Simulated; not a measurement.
# AlCN: a trial structure relaxed

Aim: relax a trial structure of AlCN and see where it ends.

Method: DFT PBE, scalar-relativistic, plane waves, PAW.

### Step 1. The structure to begin with

It takes space group P4/mmm (No. 123, tetragonal). Conventional cell: a = 2.907 Å, b = 2.907 Å, c = 4.083 Å, α = 90.00°, β = 90.00°, γ = 90.00°. Around Al (site symmetry 4/mmm) lie 2 C at 2.04 Å. Around C (site symmetry 4/mmm) lie 2 Al at 2.04 Å and 4 N at 2.06 Å. N (site symmetry 4/mmm) is surrounded by 4 C at 2.06 Å.

Coordinates:

```cif
data_structure
_symmetry_space_group_name_H-M 'P 1'
_symmetry_Int_Tables_number 1
_cell_length_a 2.9070
_cell_length_b 2.9070
_cell_length_c 4.0834
_cell_angle_alpha 90.000
_cell_angle_beta 90.000
_cell_angle_gamma 90.000
_cell_volume 34.51
loop_
_atom_site_label
_atom_site_type_symbol
_atom_site_fract_x
_atom_site_fract_y
_atom_site_fract_z
_atom_site_occupancy
Al1 Al 0.50000 0.50000 0.50000 1
C1 C 0.50000 0.50000 0.00000 1
N1 N 0.00000 0.00000 0.00000 1
```

The cell is invented: species swapped into a database cell of LiHPd (P4/mmm, No. 123), with Al on the Li sites, C on the H sites and N on the Pd sites. Its size is a rough estimate.

### Step 2. The guess as it stands, on a coarse mesh

The input, input.yaml:

```yaml
crystal:
  lattice:
    - [2.90695534, 0.0, 0.0]
    - [0.0, 2.90695534, 0.0]
    - [0.0, 0.0, 4.0833988]
  atoms:
    - { symbol: Al, position: [0.5, 0.5, 0.5] }
    - { symbol: C, position: [0.5, 0.5, 0.0] }
    - { symbol: "N", position: [0.0, 0.0, 0.0] }
basis:
  ecutwfc: 420
kpoints:
  mp_grid: { grid: [6, 6, 4] }
hamiltonian:
  xc: pbe
scf:
  occupations: { method: gaussian, width: 0.1 }
  lower_state_search: "off"
output:
  forces: true
  stress: true
  eigenvalues: true
```

Started as:

```sh
$ dft run input.yaml --threads 1 --pin off --max-ram 2560MiB --backend cpu --events-out ev --progress --plain --runs-dir out
```

The program printed, shortened:

```text
[...]
SCF converged after 6 iterations
Free energy (F): -1166.017053 eV
[...]
E sigma→0 (E₀):  -1166.011218 eV
Entropy (-TS):   -0.011670 eV (-3.890 meV/atom)
Fermi energy:    7.045322 eV
[...]
--- Forces (eV/Å), atoms counted from 1 ---
  atom   1  Al     0.00000000     0.00000000     0.00000000
  atom   2  C      0.00000000     0.00000000     0.00000000
  atom   3  N     -0.00000000     0.00000000     0.00000000
[...]
--- Stress (GPa, compression-positive) ---
      -11.839695       0.000000       0.000000
        0.000000     -11.839695       0.000000
        0.000000       0.000000     -19.051296
  P = ⅓ Tr σ = -14.2436 GPa (-142.436 kbar)
--- Band table (eV; the first three rows and the last of 30) ---
  k-point 0: bands = ["-9.3559", "0.3826", "1.1141", "3.4273", "3.9412", "3.9412", "8.3003", "12.6293", "12.6293", "14.2042"]
[...]
```

Wall time 0.84 s (1 thread of Arm Neoverse V1, shared host); peak memory 0.26 GiB.

From the probe: pressure -14.2 GPa, largest force 0.00 eV/Å, gap on this mesh none (metal). A guess like this is first relaxed loosely on the coarse mesh.

### Step 3. Spin check on a coarse mesh

Changes to input.yaml since step 2:

```diff
@@ -7,4 +7,4 @@
     - { symbol: Al, position: [0.5, 0.5, 0.5] }
-    - { symbol: C, position: [0.5, 0.5, 0.0] }
-    - { symbol: "N", position: [0.0, 0.0, 0.0] }
+    - { symbol: C, position: [0.5, 0.5, 0.0], spin: 1.0 }
+    - { symbol: "N", position: [0.0, 0.0, 0.0], spin: 1.0 }
 basis:
@@ -22 +22,4 @@
   eigenvalues: true
+  populations: true
+magnetization:
+  spin_polarized: true
```

Started as:

```sh
$ dft run input.yaml --threads 1 --pin off --max-ram 2560MiB --backend cpu --events-out ev --progress --plain --runs-dir out
```

The program printed, shortened:

```text
[...]
SCF converged after 26 iterations
Magnetization: -0.0000 μB (6.0000 up, 6.0000 down)
Absolute magnetization: 0.0000 μB (∫|ρ↑−ρ↓|, with the PAW one-centre terms)
Spin contamination: 0.0000 ħ² per cell (⟨S²⟩ above its minimum at these occupations)
Per-site moments (μB) at R_I (Å): [(5.466625931318239e-7, 0.8422010025000001), (-1.1741330501157936e-6, 0.8422010025000001), (-4.118302215622949e-6, 0.847905231327184)]
[...]
        0.000000       0.000000     -19.052973
  P = ⅓ Tr σ = -14.2436 GPa (-142.436 kbar)
--- Band table (eV; the first three rows and the last of 60) ---
  k-point 0 ↑: bands = ["-9.3559", "0.3825", "1.1141", "3.4273", "3.9412", "3.9412", "8.3003", "12.6292", "12.6292", "14.2042", "17.2628"]
[...]
--- Löwdin populations: 3 sites ---
  site symbol       q [e]    m [muB]
     0     Al      2.3193     0.0000
     1      C      4.2732    -0.0000
     2      N      5.3186    -0.0000
  spilling = 0.007409 (of n_electrons = 12.000000)
```

Run time: 4.1 s. Hardware: 1 thread of Arm Neoverse V1, shared host; peak memory 0.27 GiB.

Site by site:

```csv
atom,Löwdin electrons
Al1,2.32
C2,4.27
N3,5.32
```

The same cell is solved with trial moments on C and N. The largest site moment that stays is 0.00 μB and the cell's total 0.00 μB. The workflow keeps spin only above 0.25 μB on a site, so the next run goes without spin.

[end of part 1 of 3]
